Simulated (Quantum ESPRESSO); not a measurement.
# MoRh (P-6m2) in Quantum ESPRESSO: further runs

One crystal, MoRh, is run at these levels: PBEsol, PBE, LDA; tasks: phonons.

All numbers are computed with Quantum ESPRESSO 7.5; they aren't measurements. Logs are shortened: lines on timing, memory, paths and dates and some standing lists are left out, and cuts for length are marked.

**1. Starting point**

It takes space group P-6m2 (No. 187, hexagonal). Conventional cell: a = 2.795 Å, b = 2.795 Å, c = 4.437 Å, α = 90.00°, β = 90.00°, γ = 120.00°. Rh (site symmetry -6m2) has 6 Mo at 2.74 Å and 6 Rh at 2.80 Å as nearest neighbours. Mo (site symmetry -6m2) has 6 Rh at 2.74 Å and 6 Mo at 2.80 Å as nearest neighbours.

The cell comes from a database or a generator and needn't be the stable form of this composition.

**2. Phonons, PBEsol**

pw.in reads:

```
&CONTROL
  calculation = 'scf'
  prefix = 'pwscf'
  outdir = './tmp'
  pseudo_dir = './pseudo'
  tprnfor = .true.
  tstress = .true.
  disk_io = 'low'
/
&SYSTEM
  ibrav = 0
  celldm(1) = 8
  nat = 2
  ntyp = 2
  ecutwfc = 45
  ecutrho = 360
  nbnd = 22
  occupations = 'smearing'
  smearing = 'gaussian'
  degauss = 0.00999582
/
&ELECTRONS
  conv_thr = 4d-10
  electron_maxstep = 120
  mixing_beta = 0.5
/
ATOMIC_SPECIES
Rh   102.9055 rh_pbesol_v1.4.uspp.F.UPF
Mo    95.9500 mo_pbesol_v1.uspp.F.UPF
CELL_PARAMETERS alat
  0.6603252886755   0.0000000000000   0.0000000000000
 -0.3301626443377   0.5718584747510   0.0000000000000
  0.0000000000000   0.0000000000000   1.0481760430565
ATOMIC_POSITIONS crystal
Rh     0.3333333333    0.6666666667    0.0000000000
Mo     0.0000000000    0.0000000000    0.5000000000
K_POINTS automatic
11 11 6 0 0 0
```

relax.in reads:

```
&CONTROL
  calculation = 'vc-relax'
  prefix = 'pwscf'
  outdir = './tmp'
  pseudo_dir = './pseudo'
  tprnfor = .true.
  tstress = .true.
  disk_io = 'low'
  nstep = 40
  forc_conv_thr = 0.0001
  etot_conv_thr = 1d-06
/
&SYSTEM
  ibrav = 0
  celldm(1) = 8
  nat = 2
  ntyp = 2
  ecutwfc = 45
  ecutrho = 360
  nbnd = 22
  occupations = 'smearing'
  smearing = 'gaussian'
  degauss = 0.00999582
/
&ELECTRONS
  conv_thr = 4d-10
  electron_maxstep = 120
  mixing_beta = 0.5
/
&IONS
  ion_dynamics = 'bfgs'
/
&CELL
  cell_dynamics = 'bfgs'
  press = 0
  press_conv_thr = 0.2
/
ATOMIC_SPECIES
Rh   102.9055 rh_pbesol_v1.4.uspp.F.UPF
Mo    95.9500 mo_pbesol_v1.uspp.F.UPF
CELL_PARAMETERS alat
  0.6603252886736   0.0000000000000   0.0000000000000
 -0.3301626443368   0.5718584747526   0.0000000000000
  0.0000000000000   0.0000000000000   1.0481760430565
ATOMIC_POSITIONS crystal
Rh     0.3333333333    0.6666666667    0.0000000000
Mo     0.0000000000    0.0000000000    0.5000000000
K_POINTS automatic
11 11 6 0 0 0
```

scf2.in reads:

```
&CONTROL
  calculation = 'scf'
  prefix = 'pwscf'
  outdir = './tmp'
  pseudo_dir = './pseudo'
  tprnfor = .true.
  tstress = .true.
  disk_io = 'low'
/
&SYSTEM
  ibrav = 0
  celldm(1) = 8
  nat = 2
  ntyp = 2
  ecutwfc = 45
  ecutrho = 360
  nbnd = 22
  occupations = 'smearing'
  smearing = 'gaussian'
  degauss = 0.00999582
/
&ELECTRONS
  conv_thr = 1d-13
  electron_maxstep = 120
  mixing_beta = 0.5
  startingpot = 'file'
  startingwfc = 'file'
/
ATOMIC_SPECIES
Rh   102.9055 rh_pbesol_v1.4.uspp.F.UPF
Mo    95.9500 mo_pbesol_v1.uspp.F.UPF
CELL_PARAMETERS alat
  0.6481960757997  -0.0000000000068   0.0000000000000
 -0.3240980378939   0.5613542682793   0.0000000000000
  0.0000000000000   0.0000000000000   1.0351731767752
ATOMIC_POSITIONS crystal
Rh     0.3333333333    0.6666666667    0.0000000000
Mo     0.0000000000    0.0000000000    0.5000000000
K_POINTS automatic
11 11 6 0 0 0
```

ph.in reads:

```
phonons of MoRh
&INPUTPH
  prefix = 'pwscf'
  outdir = './tmp'
  tr2_ph = 1d-18
  fildyn = 'dyn'
  niter_ph = 90
  alpha_mix(1) = 0.4
/
0.0000000000 0.0000000000 0.0000000000
```

dynmat.in reads:

```
&INPUT
  fildyn = 'dyn'
  asr = 'crystal'
  filout = 'dynmat.disp'
  fileig = 'dynmat.eig'
/
```

Potentials or basis: GBRV 1.5 PBEsol.

Run with:

```sh
OMP_NUM_THREADS=1 pw.x -in pw.in > pw.out
OMP_NUM_THREADS=1 pw.x -in relax.in > relax.out
OMP_NUM_THREADS=1 pw.x -in scf2.in > scf2.out
OMP_NUM_THREADS=1 ph.x -in ph.in > ph.out
OMP_NUM_THREADS=1 dynmat.x -in dynmat.in > dynmat.out
```

pw.out:

```text
This program is part of the open-source Quantum ESPRESSO suite
     for quantum simulation of materials; please cite
[... 9 lines left out ...]
     --------------------
     sticks:   dense  smooth     PW     G-vecs:    dense   smooth      PW
     Sum         685     349    109                23283     8303    1461

     Using Slab Decomposition

     bravais-lattice index     =            0
     lattice parameter (alat)  =       8.0000  a.u.
     unit-cell volume          =     202.6519 (a.u.)^3
     number of atoms/cell      =            2
     number of atomic types    =            2
     number of electrons       =        29.00
     number of Kohn-Sham states=           22
     kinetic-energy cutoff     =      45.0000  Ry
     charge density cutoff     =     360.0000  Ry
     scf convergence threshold =      4.0E-10
     mixing beta               =       0.5000
     number of iterations used =            8  plain     mixing
     Exchange-correlation= SLA  PW   PSX  PSC
                           (   1   4  10   8   0   0   0)

     celldm(1)=   8.000000  celldm(2)=   0.000000  celldm(3)=   0.000000
     celldm(4)=   0.000000  celldm(5)=   0.000000  celldm(6)=   0.000000

     crystal axes: (cart. coord. in units of alat)
               a(1) = (   0.660325   0.000000   0.000000 )
               a(2) = (  -0.330163   0.571858   0.000000 )
               a(3) = (   0.000000   0.000000   1.048176 )

     reciprocal axes: (cart. coord. in units 2 pi/alat)
               b(1) = (  1.514405  0.874342 -0.000000 )
               b(2) = (  0.000000  1.748684  0.000000 )
               b(3) = (  0.000000 -0.000000  0.954038 )

     PseudoPot. # 1 for Rh read from file:
     rh_pbesol_v1.4.uspp.F.UPF
     Pseudo is Ultrasoft + core correction, Zval = 15.0
     Generated by new atomic code, or converted to UPF format
     Using radial grid of  969 points,  7 beta functions with:
                l(1) =   0
                l(2) =   0
                l(3) =   1
                l(4) =   1
                l(5) =   2
                l(6) =   2
                l(7) =   2
     Q(r) pseudized with  8 coefficients,  rinner =    1.200   1.200   1.200
                                                       1.200   1.200

     PseudoPot. # 2 for Mo read from file:
     mo_pbesol_v1.uspp.F.UPF
     Pseudo is Ultrasoft + core correction, Zval = 14.0
     Generated by new atomic code, or converted to UPF format
     Using radial grid of  889 points,  6 beta functions with:
                l(1) =   0
                l(2) =   0
                l(3) =   1
                l(4) =   1
                l(5) =   2
                l(6) =   2
     Q(r) pseudized with  6 coefficients,  rinner =    1.000   1.000   1.000
                                                       1.000   1.000

     atomic species   valence    mass     pseudopotential
     Rh               15.00   102.90550     Rh( 1.00)
     Mo               14.00    95.95000     Mo( 1.00)

     12 Sym. Ops. (no inversion) found

   Cartesian axes

     site n.     atom                  positions (alat units)
         1        Rh     tau(   1) = (  -0.0000000   0.3812390   0.0000000  )
         2        Mo     tau(   2) = (   0.0000000   0.0000000   0.5240880  )

     number of k points=    64  Gaussian smearing, width (Ry)=  0.0100
                       cart. coord. in units 2pi/alat
        k(    1) = (   0.0000000   0.0000000   0.0000000), wk =   0.0027548
        k(    2) = (   0.0000000   0.0000000   0.1590064), wk =   0.0055096
        k(    3) = (   0.0000000   0.0000000   0.3180127), wk =   0.0055096
        k(    4) = (   0.0000000   0.0000000  -0.4770191), wk =   0.0027548
        k(    5) = (   0.0000000   0.1589713   0.0000000), wk =   0.0165289
        k(    6) = (   0.0000000   0.1589713   0.1590064), wk =   0.0330579
[... 56 lines left out ...]
        k(   63) = (   0.4130196   0.8743422   0.3180127), wk =   0.0330579
        k(   64) = (   0.4130196   0.8743422  -0.4770191), wk =   0.0165289

     Dense  grid:    23283 G-vectors     FFT dimensions: (  32,  32,  54)

     Smooth grid:     8303 G-vectors     FFT dimensions: (  24,  24,  36)

     Initial potential from superposition of free atoms

     starting charge      28.4989, renormalised to      29.0000

     negative rho (up, down):  5.410E-02 0.000E+00
     Starting wfcs are   25 randomized atomic wfcs

     Self-consistent Calculation

     iteration #  1     ecut=    45.00 Ry     beta= 0.50
     Davidson diagonalization with overlap
     ethr =  1.00E-02,  avg # of iterations =  4.2

     negative rho (up, down):  5.781E-02 0.000E+00

     total energy              =    -310.15827418 Ry
     estimated scf accuracy    <       0.80259533 Ry

     iteration #  2     ecut=    45.00 Ry     beta= 0.50
     Davidson diagonalization with overlap
     ethr =  2.77E-03,  avg # of iterations =  2.0

     negative rho (up, down):  5.681E-02 0.000E+00

     total energy              =    -310.09567746 Ry
     estimated scf accuracy    <       4.09564051 Ry

     iteration #  3     ecut=    45.00 Ry     beta= 0.50
     Davidson diagonalization with overlap
     ethr =  2.77E-03,  avg # of iterations =  2.0

     negative rho (up, down):  5.717E-02 0.000E+00

     total energy              =    -310.50879008 Ry
     estimated scf accuracy    <       0.03773274 Ry

     iteration #  4     ecut=    45.00 Ry     beta= 0.50
     Davidson diagonalization with overlap
     ethr =  1.30E-04,  avg # of iterations =  2.4

     negative rho (up, down):  5.724E-02 0.000E+00

     total energy              =    -310.51295971 Ry
     estimated scf accuracy    <       0.00787119 Ry

     iteration #  5     ecut=    45.00 Ry     beta= 0.50
     Davidson diagonalization with overlap
     ethr =  2.71E-05,  avg # of iterations =  3.0

     negative rho (up, down):  5.733E-02 0.000E+00

     total energy              =    -310.51423300 Ry
     estimated scf accuracy    <       0.01209053 Ry
[... 28 lines left out ...]
     iteration #  9     ecut=    45.00 Ry     beta= 0.50
     Davidson diagonalization with overlap
     ethr =  1.68E-09,  avg # of iterations =  1.0

     negative rho (up, down):  5.738E-02 0.000E+00

     total energy              =    -310.51504041 Ry
     estimated scf accuracy    <       0.00000001 Ry

     iteration # 10     ecut=    45.00 Ry     beta= 0.50
     Davidson diagonalization with overlap
     ethr =  4.65E-11,  avg # of iterations =  2.0

     negative rho (up, down):  5.738E-02 0.000E+00

     total energy              =    -310.51504042 Ry
     estimated scf accuracy    <          2.2E-09 Ry

     iteration # 11     ecut=    45.00 Ry     beta= 0.50
     Davidson diagonalization with overlap
     ethr =  7.61E-12,  avg # of iterations =  1.4

     negative rho (up, down):  5.738E-02 0.000E+00

     total energy              =    -310.51504042 Ry
     estimated scf accuracy    <          4.2E-10 Ry

     iteration # 12     ecut=    45.00 Ry     beta= 0.50
     Davidson diagonalization with overlap
     ethr =  1.43E-12,  avg # of iterations =  1.3

     negative rho (up, down):  5.738E-02 0.000E+00

     End of self-consistent calculation

          k = 0.0000 0.0000 0.0000 (  1085 PWs)   bands (ev):

   -40.3759 -26.0910 -25.7316 -25.7316 -14.5288 -13.8170 -13.8170  13.1253
    15.0787  18.0146  18.0146  18.7191  19.1378  19.1378  20.0225  20.0225
    21.8433  22.9975  22.9975  30.5206  34.4838  37.3098

          k = 0.0000 0.0000 0.1590 (  1038 PWs)   bands (ev):

   -40.3762 -26.0868 -25.7315 -25.7315 -14.5398 -13.8170 -13.8170  13.4154
    15.1611  17.9508  17.9508  18.5477  19.0040  19.0040  20.2738  20.2738
    21.0316  23.0122  23.0122  31.6082  34.1894  37.0503

          k = 0.0000 0.0000 0.3180 (  1032 PWs)   bands (ev):

   -40.3771 -26.0785 -25.7314 -25.7314 -14.5623 -13.8174 -13.8174  14.1795
    15.3128  17.8662  17.8662  18.0914  18.7539  18.7539  19.6075  20.7749
    20.7749  22.9750  22.9750  33.4866  34.1777  36.4160

          k = 0.0000 0.0000-0.4770 (  1038 PWs)   bands (ev):

   -40.3776 -26.0743 -25.7313 -25.7313 -14.5736 -13.8177 -13.8177  14.8349
    15.2743  17.6983  17.8426  17.8426  18.6294  18.6294  18.9795  21.0487
    21.0487  22.9100  22.9100  33.9598  34.2596  37.9964

          k = 0.0000 0.1590 0.0000 (  1041 PWs)   bands (ev):

   -40.3624 -26.0860 -25.7621 -25.7390 -14.5177 -13.9095 -13.8377  13.4091
    15.2906  17.7781  18.2040  18.8229  18.9030  19.0225  19.8825  20.2870
    20.8766  23.0394  24.3652  30.4824  35.0630  37.6437

          k = 0.0000 0.1590 0.1590 (  1041 PWs)   bands (ev):

   -40.3629 -26.0822 -25.7621 -25.7389 -14.5279 -13.9094 -13.8379  13.6879
    15.3832  17.7581  18.1293  18.5757  18.6812  18.9817  20.0979  20.4634
    20.6537  23.0267  23.8534  31.6369  34.7507  37.3700

          k = 0.0000 0.1590 0.3180 (  1035 PWs)   bands (ev):

   -40.3637 -26.0746 -25.7622 -25.7388 -14.5482 -13.9091 -13.8384  14.4276
    15.5650  17.6866  18.0411  18.0537  18.2258  18.8200  19.7581  20.8259
    20.9043  22.9244  23.2152  33.7348  34.5866  36.6324

          k = 0.0000 0.1590-0.4770 (  1034 PWs)   bands (ev):

   -40.3641 -26.0708 -25.7623 -25.7387 -14.5584 -13.9091 -13.8387  15.0775
    15.5434  17.3739  17.9088  18.0190  18.0210  18.7166  19.3831  21.1283
    21.1783  22.8141  22.9477  34.5095  34.5594  38.0158
[... 307 lines left out ...]
          k = 0.4130 0.7154-0.4770 (  1028 PWs)   bands (ev):

   -40.1940 -26.0430 -26.0274 -25.9249 -14.7132 -14.3767 -14.3695  16.0815
    16.1095  17.0785  17.3989  17.8691  18.8517  20.0049  20.1728  21.8169
    23.2760  25.8830  27.8427  31.7977  32.0646  32.3925

          k = 0.4130 0.8743 0.0000 (  1022 PWs)   bands (ev):

   -40.1853 -26.0304 -26.0211 -25.9578 -14.6935 -14.4780 -14.3720  15.6970
    16.5242  16.8015  17.4595  17.6582  18.9671  20.0785  21.7824  22.3848
    22.4948  26.6905  27.4902  28.5267  33.7262  34.5254

          k = 0.4130 0.8743 0.1590 (  1019 PWs)   bands (ev):

   -40.1852 -26.0311 -26.0221 -25.9582 -14.6916 -14.4774 -14.3688  15.8229
    16.5816  16.7480  17.2052  17.8133  18.9825  20.1018  21.6606  21.9396
    22.5879  27.0867  27.5785  29.0162  32.9887  33.1383

          k = 0.4130 0.8743 0.3180 (  1028 PWs)   bands (ev):

   -40.1850 -26.0326 -26.0241 -25.9589 -14.6879 -14.4760 -14.3626  16.0479
    16.5701  16.8235  16.9853  17.9248  18.9699  20.1431  20.7619  21.7048
    22.9391  27.2044  28.3567  30.2099  31.7824  31.9413

          k = 0.4130 0.8743-0.4770 (  1042 PWs)   bands (ev):

   -40.1849 -26.0334 -26.0251 -25.9592 -14.6862 -14.4753 -14.3595  16.2447
    16.2844  16.9668  17.1193  17.9053  18.9510  19.9690  20.4621  21.6319
    23.1250  27.0988  29.2241  30.4347  31.4750  31.8017

     the Fermi energy is    20.5441 ev

!    total energy              =    -310.51504042 Ry
     estimated scf accuracy    <          8.7E-13 Ry
     smearing contrib. (-TS)   =      -0.00115613 Ry
     internal energy E=F+TS    =    -310.51388428 Ry

     The total energy is F=E-TS. E is the sum of the following terms:
     one-electron contribution =     -45.12282338 Ry
     hartree contribution      =      44.15088323 Ry
     xc contribution           =     -48.94489403 Ry
     ewald contribution        =    -260.59705010 Ry

     convergence has been achieved in  12 iterations

     negative rho (up, down):  5.738E-02 0.000E+00

     Forces acting on atoms (cartesian axes, Ry/au):

     atom    1 type  1   force =     0.00000000    0.00000000    0.00000000
     atom    2 type  2   force =     0.00000000    0.00000000    0.00000000

     Total force =     0.000000     Total SCF correction =     0.000000

     Computing stress (Cartesian axis) and pressure

     negative rho (up, down):  5.738E-02 0.000E+00
          total   stress  (Ry/bohr**3)                   (kbar)     P=     -128.29
  -0.00089351   0.00000000   0.00000000         -131.44        0.00        0.00
   0.00000000  -0.00089351  -0.00000000            0.00     -131.44       -0.00
   0.00000000   0.00000000  -0.00082921            0.00        0.00     -121.98

=------------------------------------------------------------------------------=
   JOB DONE.
=------------------------------------------------------------------------------=
```

Run time: 12 min. Hardware: 1 thread of Arm Neoverse V1, shared host; peak memory 0.17 GiB.

What came out:

```
Free energy                            : -4224.8312 eV
Relaxed volume                         : 14.29 Å³/atom
Relaxed cell                           : a = 2.744 Å, b = 2.744 Å, c = 4.382 Å, α = 90.00°, β = 90.00°, γ = 120.00°
Space group after relaxing (to 0.05 Å) : P-6m2 (No. 187)
Pressure after relaxing                : 0.0 GPa
Band gap on the k mesh                 : none (metal or under the smearing width)
Highest phonon frequency at Γ          : 214 cm⁻¹
```

The path:
```tsv
step	energy change (eV)	largest force (eV/Å)	pressure (GPa)	volume (Å³)
1	0.0000	0.0000	-12.83	30.03
2	-0.0534	0.0000	5.10	28.11
3	-0.0611	0.0000	-0.43	28.62
4	-0.0612	0.0000	-0.04	28.58
5	-0.0613	0.0000	0.02	28.58
6	-0.0613	0.0000	0.00	28.58
```

Final structure:
```yaml
crystal:
  lattice:
    - [2.74408, 0.00000, 0.00000]
    - [-1.37204, 2.37645, 0.00000]
    - [0.00000, 0.00000, 4.38232]
  atoms:
    - { symbol: Rh, position: [0.33333, 0.66667, 0.00000] }
    - { symbol: Mo, position: [0.00000, 0.00000, 0.50000] }
```

Phonon frequencies in cm⁻¹ (negative: imaginary):
```
              q point           frequencies
(0.000, 0.000, 0.000)  -3 -3 -3 156 156 214
```

Optical modes at Γ, degenerate ones joined:
```tsv
cm⁻¹	components	symmetry	active in
156	2	E'	IR and Raman
214	1	A''2	IR
```

Caveat: the mesh is thin for the phonons of a metal.

[end of part 1 of 2]
